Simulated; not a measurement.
# BH6N: lattice vibrations and screening, part 3 of 4

Aim: for BH6N, relax the cell, relax to small forces and stress and get the zone-centre modes.

DFT PBEsol, scalar-relativistic, plane waves, PAW.

## (5) A stricter relaxation

Response runs need a geometry at rest under their own mesh and occupations; hence this stricter relaxation.

Contents of input.yaml:

```yaml
crystal:
  lattice:
    - [5.1980399384, 0.0, 0.0]
    - [0.0, 4.7688454594, 0.0]
    - [0.0, 0.0, 5.107294787]
  atoms:
    - { symbol: B, position: [0.0, 0.1641974153, -0.0015662141] }
    - { symbol: B, position: [0.5, 0.8358025847, 0.4984337859] }
    - { symbol: H, position: [0.0, 0.4468098691, 0.3375231935] }
    - { symbol: H, position: [0.5, 0.5531901309, 0.8375231935] }
    - { symbol: H, position: [0.1607175889, 0.1504565371, 0.3913818112] }
    - { symbol: H, position: [0.3392824111, 0.8495434629, 0.8913818112] }
    - { symbol: H, position: [0.8392824111, 0.1504565371, 0.3913818112] }
    - { symbol: H, position: [0.6607175889, 0.8495434629, 0.8913818112] }
    - { symbol: H, position: [0.0, 0.9061901969, 0.9773905575] }
    - { symbol: H, position: [0.5, 0.0938098031, 0.4773905575] }
    - { symbol: H, position: [0.1937115089, 0.2623793205, 0.8964022558] }
    - { symbol: H, position: [0.3062884911, 0.7376206795, 0.3964022558] }
    - { symbol: H, position: [0.8062884911, 0.2623793205, 0.8964022558] }
    - { symbol: H, position: [0.6937115089, 0.7376206795, 0.3964022558] }
    - { symbol: "N", position: [0.0, 0.234593617, 0.3000843291] }
    - { symbol: "N", position: [0.5, 0.765406383, 0.8000843291] }
basis:
  ecutwfc: 420
kpoints:
  mp_grid: { grid: [6, 6, 6] }
hamiltonian:
  xc: pbesol
scf:
  occupations: { method: fixed }
output:
  forces: true
  stress: true
  eigenvalues: true
  write_density: true
  write_potential: true
  elf: true
  volumetric_format: npy
relax:
  adjacent_minimum: "off"
  f_tol: 0.001
  max_steps: 60
  cell: { stress_tol: 0.01 }
```

Command:

```
$ dft run input.yaml --threads 8 --pin off --max-ram 22528MiB --backend cpu --events-out ev --progress --plain --runs-dir out
```

Log:

```text
Warning: RAYON_NUM_THREADS=8 ignored (pool sized by the plan → 8); use --threads N
[... 8 set-up lines as earlier in the session ...]
Crystal: 16 atoms, lattice volume = 126.603 Å³
Basis set: ecut = 420 eV, 2471 PW (Γ), exchange–correlation on 72×64×72 points (8 copies of the dense FFT grid, shifted against one another)
Bands: 30, of which v1, the nominal top of the filled ones, is band 14 counted from 1 (13 counted from 0)
[... 2 set-up lines as earlier in the session ...]
k-points: 64 of 216 (time reversal used)
[... 12 set-up lines as earlier in the session ...]
SCF iter   1: F=—  HF=-1254.761980 eV  |F-HF|=—  |Δ(HF+E_count)|=         —  Δρ=5.77e-3  dr2=2.69e-2  ethr=1.77e-3  ⟨swp⟩=5.1  Hψ=7632  notcnv=0  defer=885
preconditioner: auto → Resta (q_TF=auto, 2.122 Å⁻¹)  ε∞=2.2  [insulator: Δε(μ)=5.869 eV  Ē_g=15.951 eV  n_scr=18 (ndim 8)  ℏωp=17.5 eV  f_vac=0.057  ε∞_Penn≈2.2]
SCF iter   2: F=—  HF=-1254.757152 eV  |F-HF|=—  |Δ(HF+E_count)|=   4.83e-3  Δρ=2.75e-3  dr2=6.24e-3  ethr=9.59e-5  ⟨swp⟩=2.1  Hψ=2598  notcnv=0  defer=896
SCF iter   3: F=—  HF=-1254.756600 eV  |F-HF|=—  |Δ(HF+E_count)|=   5.52e-4  Δρ=6.90e-4  dr2=5.51e-4  ethr=2.23e-5  ⟨swp⟩=3.0  Hψ=2256  notcnv=0  defer=896
SCF iter   4: F=—  HF=-1254.756471 eV  |F-HF|=—  |Δ(HF+E_count)|=   1.29e-4  Δρ=1.67e-4  dr2=2.41e-5  ethr=1.97e-6  ⟨swp⟩=2.2  Hψ=2102  notcnv=0  defer=872
SCF iter   5: F=—  HF=-1254.756549 eV  |F-HF|=—  |Δ(HF+E_count)|=   7.88e-5  Δρ=5.92e-5  dr2=5.07e-6  ethr=8.61e-8  ⟨swp⟩=2.0  Hψ=2179  notcnv=0  defer=743
SCF iter   6: F=—  HF=-1254.756549 eV  |F-HF|=—  |Δ(HF+E_count)|=   3.92e-7  Δρ=1.14e-5  dr2=1.59e-7  ethr=1.81e-8  ⟨swp⟩=2.6  Hψ=2137  notcnv=0  defer=800
SCF iter   7: F=-1254.756549 eV  HF=-1254.756549 eV  |F-HF|=8.13e-9  |Δ(HF+E_count)|=   1.97e-7  Δρ=2.75e-6  dr2=1.50e-8  ethr=3.57e-10  ⟨swp⟩=16.0  Hψ=16114  notcnv=0
SCF 1 converged in 7 iterations: F = -1254.756549 eV  dr2 = 1.50e-8
relax step   1: F+E_penalty+E_count = -1254.75654916 eV  Δ(F+E_penalty+E_count) = +0.000e0 eV  max|allowed force component| = 4.348e-3 eV/Å  Δτ_max = 0.0000 Å  P = -0.014 GPa  Ω = 126.603 Å³  (7 SCF iters, dr2 threshold 1.00e-7 eV, accepted)
Crystal: 16 atoms, lattice volume = 126.396 Å³
Basis set: ecut = 420 eV, 2463 PW (Γ), exchange–correlation on 72×64×72 points (8 copies of the dense FFT grid, shifted against one another)
[... 2 set-up lines as earlier in the session ...]
iter 1 solved again at ethr=3.51e-7 eV; its pass at ethr=3.10e-3 eV (dr2=9.84e-5 eV) is discarded
SCF iter   1: F=—  HF=-1254.757092 eV  |F-HF|=—  |Δ(HF+E_count)|=         —  Δρ=3.74e-4  dr2=9.86e-5  ethr=3.51e-7  ⟨swp⟩=2.1  Hψ=7226  notcnv=0  defer=776
preconditioner: auto → Resta (q_TF=auto, 2.122 Å⁻¹)  ε∞=2.2  [insulator: Δε(μ)=5.917 eV  Ē_g=15.968 eV  n_scr=18 (ndim 8)  ℏωp=17.5 eV  f_vac=0.047  ε∞_Penn≈2.2]
SCF iter   2: F=—  HF=-1254.757120 eV  |F-HF|=—  |Δ(HF+E_count)|=   2.80e-5  Δρ=1.82e-4  dr2=2.12e-5  ethr=3.51e-7  ⟨swp⟩=1.9  Hψ=1888  notcnv=0  defer=627
SCF iter   3: F=—  HF=-1254.757122 eV  |F-HF|=—  |Δ(HF+E_count)|=   2.26e-6  Δρ=2.70e-5  dr2=8.74e-7  ethr=7.56e-8  ⟨swp⟩=2.4  Hψ=2156  notcnv=0  defer=627
SCF iter   4: F=—  HF=-1254.757122 eV  |F-HF|=—  |Δ(HF+E_count)|=   5.30e-7  Δρ=1.08e-5  dr2=1.43e-7  ethr=3.12e-9  ⟨swp⟩=2.0  Hψ=2076  notcnv=0  defer=627
SCF iter   5: F=—  HF=-1254.757122 eV  |F-HF|=—  |Δ(HF+E_count)|=   9.77e-8  Δρ=1.93e-6  dr2=8.97e-9  ethr=5.12e-10  ⟨swp⟩=2.0  Hψ=2028  notcnv=0  defer=627
SCF iter   6: F=-1254.757122 eV  HF=-1254.757122 eV  |F-HF|=7.52e-10  |Δ(HF+E_count)|=   1.64e-8  Δρ=6.46e-7  dr2=6.22e-10  ethr=1.69e-11  ⟨swp⟩=12.4  Hψ=13405  notcnv=0
SCF 2 converged in 6 iterations: F = -1254.757122 eV  dr2 = 6.22e-10
relax step   2: F+E_penalty+E_count = -1254.75712176 eV  Δ(F+E_penalty+E_count) = -5.726e-4 eV  max|allowed force component| = 2.558e-3 eV/Å  Δτ_max = 0.0025 Å  P = +0.005 GPa  Ω = 126.396 Å³  energy of the carried Pulay correction = +5.206e-4 eV  (6 SCF iters, dr2 threshold 4.74e-9 eV, accepted)
Crystal: 16 atoms, lattice volume = 126.427 Å³
Basis set: ecut = 420 eV, 2455 PW (Γ), exchange–correlation on 72×64×72 points (8 copies of the dense FFT grid, shifted against one another)
iter 1 solved again at ethr=4.43e-7 eV; its pass at ethr=3.10e-3 eV (dr2=1.24e-4 eV) is discarded
SCF iter   1: F=—  HF=-1254.757056 eV  |F-HF|=—  |Δ(HF+E_count)|=         —  Δρ=4.47e-4  dr2=1.34e-4  ethr=4.43e-7  ⟨swp⟩=2.2  Hψ=7302  notcnv=0  defer=886
preconditioner: auto → Resta (q_TF=auto, 2.122 Å⁻¹)  ε∞=2.2  [insulator: Δε(μ)=5.916 eV  Ē_g=15.968 eV  n_scr=18 (ndim 8)  ℏωp=17.5 eV  f_vac=0.048  ε∞_Penn≈2.2]
SCF iter   2: F=—  HF=-1254.757035 eV  |F-HF|=—  |Δ(HF+E_count)|=   2.13e-5  Δρ=2.11e-4  dr2=2.60e-5  ethr=4.43e-7  ⟨swp⟩=2.0  Hψ=2053  notcnv=0  defer=627
SCF iter   3: F=—  HF=-1254.757072 eV  |F-HF|=—  |Δ(HF+E_count)|=   3.75e-5  Δρ=2.79e-5  dr2=6.22e-7  ethr=9.28e-8  ⟨swp⟩=2.6  Hψ=2182  notcnv=0  defer=627
SCF iter   4: F=—  HF=-1254.757071 eV  |F-HF|=—  |Δ(HF+E_count)|=   1.09e-6  Δρ=9.20e-6  dr2=1.07e-7  ethr=2.22e-9  ⟨swp⟩=2.1  Hψ=2129  notcnv=0  defer=627
SCF iter   5: F=—  HF=-1254.757071 eV  |F-HF|=—  |Δ(HF+E_count)|=   4.49e-8  Δρ=1.87e-6  dr2=6.69e-9  ethr=3.82e-10  ⟨swp⟩=2.4  Hψ=2303  notcnv=0  defer=627
SCF iter   6: F=-1254.757071 eV  HF=-1254.757071 eV  |F-HF|=5.53e-10  |Δ(HF+E_count)|=   8.97e-9  Δρ=4.65e-7  dr2=4.12e-10  ethr=2.35e-12  ⟨swp⟩=11.9  Hψ=13182  notcnv=0
SCF 3 converged in 6 iterations: F = -1254.757071 eV  dr2 = 4.12e-10
relax step   3: F+E_penalty+E_count = -1254.75707108 eV  Δ(F+E_penalty+E_count) = +5.069e-5 eV  max|allowed force component| = 8.750e-4 eV/Å  Δτ_max = 0.0027 Å  P = +0.003 GPa  Ω = 126.427 Å³  energy of the carried Pulay correction = +4.431e-4 eV  (6 SCF iters, dr2 threshold 6.59e-10 eV, accepted)
[... from here on, the SCF cycles and remarks between the steps are left out ...]
relax step   4: F+E_penalty+E_count = -1254.75692092 eV  Δ(F+E_penalty+E_count) = +1.502e-4 eV  max|allowed force component| = 7.848e-3 eV/Å  Δτ_max = 0.0056 Å  P = +0.011 GPa  Ω = 126.486 Å³  energy of the carried Pulay correction = +2.930e-4 eV  (8 SCF iters, rejected (line search))
relax step   5: F+E_penalty+E_count = -1254.75693979 eV  Δ(F+E_penalty+E_count) = +1.313e-4 eV  max|allowed force component| = 1.101e-3 eV/Å  Δτ_max = 0.0027 Å  P = +0.001 GPa  Ω = 126.483 Å³  energy of the carried Pulay correction = +3.009e-4 eV  (8 SCF iters, accepted)
relax step   6: F+E_penalty+E_count = -1254.75690793 eV  Δ(F+E_penalty+E_count) = +3.185e-5 eV  max|allowed force component| = 1.678e-3 eV/Å  Δτ_max = 0.0047 Å  P = -0.000 GPa  Ω = 126.499 Å³  energy of the carried Pulay correction = +2.610e-4 eV  (7 SCF iters, dr2 threshold 7.58e-11 eV, accepted)
relax step   7: F+E_penalty+E_count = -1254.75695989 eV  Δ(F+E_penalty+E_count) = -5.196e-5 eV  max|allowed force component| = 9.121e-4 eV/Å  Δτ_max = 0.0023 Å  P = -0.001 GPa  Ω = 126.479 Å³  energy of the carried Pulay correction = +3.105e-4 eV  (7 SCF iters, dr2 threshold 1.76e-10 eV, accepted)
relax step   8: F+E_penalty+E_count = -1254.75701591 eV  Δ(F+E_penalty+E_count) = -5.602e-5 eV  max|allowed force component| = 1.811e-4 eV/Å  Δτ_max = 0.0011 Å  P = -0.001 GPa  Ω = 126.457 Å³  energy of the carried Pulay correction = +3.658e-4 eV  (7 SCF iters, accepted)
relax step   9: F+E_penalty+E_count = -1254.75673841 eV  Δ(F+E_penalty+E_count) = +2.775e-4 eV  max|allowed force component| = 2.209e-4 eV/Å  Δτ_max = 0.0000 Å  P = -0.003 GPa  Ω = 126.457 Å³  stress off target by 2.68e-2 GPa  SCF on the basis re-selected at this cell (its energy is not comparable with the rows above)  (5 SCF iters)
relax step  10: F+E_penalty+E_count = -1254.75681263 eV  Δ(F+E_penalty+E_count) = -7.422e-5 eV  max|allowed force component| = 1.063e-3 eV/Å  Δτ_max = 0.0082 Å  P = +0.000 GPa  Ω = 126.429 Å³  energy of the carried Pulay correction = +2.584e-5 eV  (7 SCF iters, dr2 threshold 1.80e-9 eV, accepted)
relax step  11: F+E_penalty+E_count = -1254.75680446 eV  Δ(F+E_penalty+E_count) = +8.171e-6 eV  max|allowed force component| = 1.911e-3 eV/Å  Δτ_max = 0.0018 Å  P = +0.004 GPa  Ω = 126.432 Å³  energy of the carried Pulay correction = +1.695e-5 eV  (6 SCF iters, dr2 threshold 7.06e-11 eV, accepted)
relax step  12: F+E_penalty+E_count = -1254.75669883 eV  Δ(F+E_penalty+E_count) = +1.056e-4 eV  max|allowed force component| = 6.512e-4 eV/Å  Δτ_max = 0.0007 Å  P = +0.000 GPa  Ω = 126.474 Å³  energy of the carried Pulay correction = -9.051e-5 eV  (6 SCF iters, dr2 threshold 2.28e-10 eV, accepted)
relax step  13: F+E_penalty+E_count = -1254.75689194 eV  Δ(F+E_penalty+E_count) = -1.931e-4 eV  max|allowed force component| = 6.631e-4 eV/Å  Δτ_max = 0.0000 Å  P = +0.001 GPa  Ω = 126.474 Å³  stress off target by 1.46e-2 GPa  SCF on the basis re-selected at this cell (its energy is not comparable with the rows above)  (6 SCF iters)
relax step  14: F+E_penalty+E_count = -1254.75681237 eV  Δ(F+E_penalty+E_count) = +7.957e-5 eV  max|allowed force component| = 2.416e-3 eV/Å  Δτ_max = 0.0014 Å  P = -0.005 GPa  Ω = 126.503 Å³  energy of the carried Pulay correction = -8.716e-5 eV  (6 SCF iters, dr2 threshold 5.34e-10 eV, accepted)
relax step  15: F+E_penalty+E_count = -1254.75677666 eV  Δ(F+E_penalty+E_count) = +3.572e-5 eV  max|allowed force component| = 6.322e-4 eV/Å  Δτ_max = 0.0027 Å  P = -0.003 GPa  Ω = 126.516 Å³  energy of the carried Pulay correction = -1.254e-4 eV  (6 SCF iters, dr2 threshold 3.65e-10 eV, accepted)
iter 1 solved again at ethr=9.47e-8 eV; its pass at ethr=3.10e-3 eV (dr2=2.65e-5 eV) is discarded
SCF iter   1: F=—  HF=-1254.756767 eV  |F-HF|=—  |Δ(HF+E_count)|=         —  Δρ=4.24e-5  dr2=5.44e-8  ethr=9.47e-8  ⟨swp⟩=3.1  Hψ=11798  notcnv=0  defer=896
preconditioner: auto → Resta (q_TF=auto, 2.122 Å⁻¹)  ε∞=2.2  [insulator: Δε(μ)=5.907 eV  Ē_g=15.973 eV  n_scr=18 (ndim 8)  ℏωp=17.5 eV  f_vac=0.049  ε∞_Penn≈2.2]
SCF iter   2: F=—  HF=-1254.756866 eV  |F-HF|=—  |Δ(HF+E_count)|=   9.93e-5  Δρ=2.13e-5  dr2=1.39e-8  ethr=1.94e-10  ⟨swp⟩=2.5  Hψ=2278  notcnv=0  defer=866
SCF iter   3: F=—  HF=-1254.756887 eV  |F-HF|=—  |Δ(HF+E_count)|=   2.04e-5  Δρ=1.94e-6  dr2=2.51e-9  ethr=4.96e-11  ⟨swp⟩=2.0  Hψ=2191  notcnv=0  defer=878
SCF iter   4: F=—  HF=-1254.756887 eV  |F-HF|=—  |Δ(HF+E_count)|=   6.19e-8  Δρ=3.02e-7  dr2=6.43e-11  ethr=8.97e-12  ⟨swp⟩=2.2  Hψ=2109  notcnv=0  defer=879
SCF iter   5: F=-1254.756887 eV  HF=-1254.756887 eV  |F-HF|=4.50e-11  |Δ(HF+E_count)|=  9.14e-10  Δρ=7.12e-8  dr2=4.61e-12  ethr=1.00e-12  ⟨swp⟩=11.8  Hψ=14782  notcnv=0
SCF 16 converged in 5 iterations: F = -1254.756887 eV  dr2 = 4.61e-12
relax step  16: F+E_penalty+E_count = -1254.75688665 eV  Δ(F+E_penalty+E_count) = -1.100e-4 eV  max|allowed force component| = 5.215e-4 eV/Å  Δτ_max = 0.0000 Å  P = -0.003 GPa  Ω = 126.516 Å³  stress off target by 6.22e-3 GPa  SCF on the basis re-selected at this cell (its energy is not comparable with the rows above)  (5 SCF iters)
basis re-selected at this cell: Δ(F+E_penalty+E_count) = -1.100e-4 eV, ΔP = +0.000 GPa vs the last step (what re-selecting the basis moved, of the pressure what is left beyond the Pulay correction that the steps carried, after the strain that the cell walked since its last selection, with what the two solves' SCF thresholds leave and, on support functions, any second-order correction that the steps lacked; it is no measure of the basis error at this ecutwfc). This SCF's stress stands 6.22e-3 GPa from its target on what of the cell is left free (relax.cell.stress_tol is 1.00e-2 GPa) and its largest allowed force component is 5.21e-4 eV/Å (relax.f_tol is 1.00e-3 eV/Å): within both
SCF converged after 5 iterations
Free energy (F): -1254.756887 eV
Harris-Foulkes:  -1254.756887 eV  (|F-HF|=4.50e-11)
Internal energy: -1254.756887 eV  (E = F + TS)
E sigma→0 (E₀):  -1254.756887 eV
Fermi energy:    -1.820012 eV
--- Per-component energies (eV) ---
  E_band       = -206.674503
  E_kinetic    = 526.549521
  E_local      = -1226.909072  (includes V_loc(G=0)·N_el)
  E_nonlocal   = 134.070562
  E_hartree    = 387.859558
  E_xc         = -286.425566
  E_vxc        = -362.452807  (∫ρ·V_xc dr)
  E_paw        = -403.908420  (= ΣΔE_a)
  E_vpaw       = -53.637254  (= ΣTr[D̂ρ^β])
  E_aug_tail   = -0.014587  (compensation charges beyond the density's cutoff)
  E_ewald      = -386.064502
  E_core_change = 0.085620  (= ΣΔE_core)
  E_smearing   = -0.000000  (= −TS)
  E_closure    = 0.000000  (closes the sum)
  Σ components = -1254.756887   (vs F -1254.756887, Δ=0.00e0)
--- Forces (eV/Å), atoms counted from 1 ---
  atom   1  B      0.00000000     0.00016172     0.00052161
  atom   2  B      0.00000000    -0.00016172     0.00052161
  atom   3  H      0.00000000    -0.00015781    -0.00023544
  atom   4  H      0.00000000     0.00015781    -0.00023544
  atom   5  H     -0.00005870     0.00012213    -0.00012440
  atom   6  H      0.00005870    -0.00012213    -0.00012440
  atom   7  H      0.00005870     0.00012213    -0.00012440
  atom   8  H     -0.00005870    -0.00012213    -0.00012440
  atom   9  H     -0.00000000     0.00024060    -0.00036091
  atom  10  H      0.00000000    -0.00024060    -0.00036091
  atom  11  H     -0.00049480    -0.00019044     0.00024697
  atom  12  H      0.00049480     0.00019044     0.00024697
  atom  13  H      0.00049480    -0.00019044     0.00024697
  atom  14  H     -0.00049480     0.00019044     0.00024697
  atom  15  N      0.00000000     0.00001535    -0.00016947
  atom  16  N      0.00000000    -0.00001535    -0.00016947
  max |Σ_I F_I| component: 1.86e-6 eV/Å
--- Stress (GPa, compression-positive) ---
       -0.004319       0.000000       0.000000
        0.000000      -0.006223       0.000000
        0.000000       0.000000       0.002101
  P = ⅓ Tr σ = -0.0028 GPa (-0.028 kbar)
--- Band table (eV; the first three rows and the last of 64) ---
  k-point 0: bands = ["-18.1654", "-17.9985", "-8.3368", "-8.3103", "-8.3003", "-7.7580", "-7.6673", "-7.5980", "-5.3631", "-4.4040", "-2.9790", "-2.3572", "-1.9427", "-1.8200", "4.2121", "4.7176", "6.0428", "6.3310", "6.7323", "6.8232", "7.0488", "8.0861", "8.4306", "9.4953", "10.7911", "10.8363", "11.0231", "11.1019", "11.8505", "12.8264"]
  k-point 1: bands = ["-18.1525", "-18.0078", "-8.3626", "-8.3453", "-8.2548", "-7.7728", "-7.7072", "-7.7041", "-5.1345", "-4.3092", "-2.9149", "-2.3759", "-2.0116", "-1.8980", "4.1973", "4.5798", "5.5649", "6.4674", "6.5872", "6.8494", "7.6018", "8.1656", "8.6458", "9.7804", "9.8402", "10.7383", "10.7849", "11.6187", "12.2800", "12.8120"]
  k-point 2: bands = ["-18.1185", "-18.0347", "-8.4481", "-8.3957", "-8.1313", "-7.8464", "-7.8150", "-7.8109", "-4.6666", "-4.1836", "-2.7142", "-2.3867", "-2.1705", "-2.1116", "4.1350", "4.2578", "5.2535", "5.8523", "7.1393", "7.1405", "7.9608", "7.9897", "9.2168", "9.5396", "10.1629", "10.2390", "11.0072", "11.5837", "12.2437", "12.5439"]
  k-point 63: bands = ["-18.0500", "-18.0500", "-8.6506", "-8.6506", "-8.1807", "-8.1807", "-7.6613", "-7.6613", "-4.1122", "-4.1122", "-2.6543", "-2.6543", "-2.3467", "-2.3467", "4.7098", "4.7098", "6.9856", "6.9856", "7.4962", "7.4962", "8.5242", "8.5242", "9.0239", "9.0239", "10.0957", "10.0957", "10.6714", "10.6714", "11.2790", "11.2790"]
--- Relaxed structure (13 steps of the walk, 12 accepted, 3 SCFs on fresh bases) ---
  F+E_penalty+E_count = -1254.75688665 eV   max|allowed force component| = 5.215e-4 eV/Å   (the final SCF, on the basis selected at the relaxed cell)
  cell:  # Å, volume = 126.5157 Å³
    - [5.193163685433089, 0.0, 0.0]
    - [0.0, 4.735623922329518, 0.0]
    - [0.0, 0.0, 5.144406891298831]
  atoms:
    - { symbol: B, position: [-4.88857121506664e-22, 0.16216221321968424, -0.00016034040556386353] }
    - { symbol: B, position: [0.5, 0.837837786780316, 0.4998396595944362] }
    - { symbol: H, position: [-4.888571215067752e-22, 0.45029288369229187, 0.33387955067352865] }
    - { symbol: H, position: [0.5, 0.5497071163077083, 0.8338795506735287] }
    - { symbol: H, position: [0.1608907457143625, 0.15237430218370143, 0.39005813964041064] }
    - { symbol: H, position: [0.3391092542856376, 0.8476256978162993, 0.8900581396404104] }
    - { symbol: H, position: [0.8391092542856372, 0.15237430218370143, 0.39005813964041064] }
    - { symbol: H, position: [0.6608907457143625, 0.8476256978162993, 0.8900581396404104] }
    - { symbol: H, position: [-4.88857121506664e-22, 0.9021361274147514, 0.9811963130490206] }
    - { symbol: H, position: [0.5, 0.0978638725852488, 0.4811963130490204] }
    - { symbol: H, position: [0.1937898050227747, 0.2601233825224739, 0.897644132571186] }
    - { symbol: H, position: [0.3062101949772253, 0.7398766174775262, 0.39764413257118614] }
    - { symbol: H, position: [0.8062101949772251, 0.2601233825224739, 0.897644132571186] }
    - { symbol: H, position: [0.6937898050227747, 0.7398766174775262, 0.39764413257118614] }
    - { symbol: N, position: [-4.88857121506664e-22, 0.23616997557081854, 0.29867993225982076] }
    - { symbol: N, position: [0.5, 0.7638300244291816, 0.7986799322598208] }
```

Wall time 26 s (8 threads of Intel Xeon 6975P-C (Granite Rapids), shared host); peak memory 0.7 GiB.

Step by step:

```csv
step,energy from step 1 (eV/cell),largest force component (eV/Å),pressure (GPa),volume (Å³)
1,0.0000,0.0043,-0.01,126.60
2,-0.0006,0.0026,0.00,126.40
3,-0.0005,0.0009,0.00,126.43
4,-0.0004,0.0078,0.01,126.49
5,-0.0004,0.0011,0.00,126.48
6,-0.0004,0.0017,0.00,126.50
7,-0.0004,0.0009,0.00,126.48
8,-0.0005,0.0002,0.00,126.46
9,-0.0002,0.0002,0.00,126.46
10,-0.0003,0.0011,0.00,126.43
11,-0.0003,0.0019,0.00,126.43
12,-0.0002,0.0007,0.00,126.47
13,-0.0003,0.0007,0.00,126.47
14,-0.0003,0.0024,-0.01,126.50
15,-0.0002,0.0006,0.00,126.52
16,-0.0003,0.0005,0.00,126.52
```

Step 1 is the start. Steps 9, 13, 16 each repeat the geometry before them on a plane-wave basis chosen anew, so the energy can jump there without any move. Step 4 was tried and not accepted.

|  | before | after | change |
| --- | --- | --- | --- |
| a (Å) | 5.198 | 5.193 | -0.1 % |
| b (Å) | 4.769 | 4.736 | -0.7 % |
| c (Å) | 5.107 | 5.144 | +0.7 % |
| volume (Å³/atom) | 7.91 | 7.91 | -0.1 % |
| shortest distance (Å) | 1.030 | 1.030 | 0.0 % |
| space group (0.01 Å) | Pmn2_1 | Pmn2_1 | same |

Forces and stress were held to the start's 4 operations: a distortion of lower symmetry was not tested.

Density in a lattice plane of the grid's cell (edges 4.74 and 5.14 Å, at 0.500 of the third edge), which holds B and H and N.

Values in e/Å³, 12 rows by 12 columns:
```
0.10 0.02 0.01 0.01 0.02 0.07 0.30 0.67 0.95 1.46 1.19 0.42
0.14 0.03 0.02 0.02 0.03 0.12 0.84 2.05 2.82 3.54 2.98 0.80
0.15 0.05 0.02 0.02 0.02 0.08 0.36 0.99 2.25 3.62 2.84 0.74
0.22 0.13 0.07 0.03 0.02 0.03 0.09 0.26 0.76 1.63 1.39 0.55
0.57 0.51 0.26 0.08 0.02 0.02 0.03 0.11 0.33 0.73 0.76 0.66
1.18 1.90 0.69 0.14 0.03 0.01 0.03 0.11 0.34 0.63 0.23 0.82
0.75 0.93 0.43 0.11 0.03 0.01 0.03 0.11 0.34 0.68 0.60 0.64
0.22 0.20 0.12 0.05 0.02 0.01 0.03 0.07 0.19 0.32 0.31 0.24
0.05 0.04 0.03 0.01 0.01 0.01 0.01 0.03 0.07 0.10 0.09 0.07
0.02 0.01 0.01 0.01 0.00 0.00 0.01 0.01 0.02 0.03 0.03 0.02
0.01 0.01 0.01 0.01 0.01 0.01 0.01 0.02 0.03 0.04 0.04 0.03
0.04 0.01 0.01 0.01 0.01 0.02 0.06 0.10 0.16 0.23 0.23 0.12
```
Columns run along the first of these edges and rows up along the second, over one cell in 12 and 12 even steps from the bottom left corner. Atoms in the plane (fractional): B at (0.84, 0.50), H at (0.55, 0.83), H at (0.10, 0.48), N at (0.76, 0.80).

ELF in the same plane.

Ten even steps from '0' (0.00) to '9' (1.00):
```
1000000001578765566643
1000000003899987667764
2000000015999997324664
1000000015999996102564
1000000003799986445764
1111100000356677888863
3467641000012357899853
7899985100000135666445
9999998300000123210027
9999999400001233200038
9999998400002345420038
9999997300012345542137
7999985100002345554335
4688752000001234443222
1233210000000122222111
0000000000000000000000
0000000000000000000000
0000000000000000000000
0000000000000011111110
0000000000134433344321
```
Columns run along the first of these edges and rows up along the second, over one cell in 22 and 20 even steps from the bottom left corner. Atoms in the plane (fractional): B at (0.84, 0.50), H at (0.55, 0.83), H at (0.10, 0.48), N at (0.76, 0.80).

Both are smooth fields of the valence electrons: close to the nuclei they are not physical.

The highest ELF values outside the cores: 1.00 at H; 0.93 on the N–B line, 0.8 Å from N.

[end of part 3 of 4]
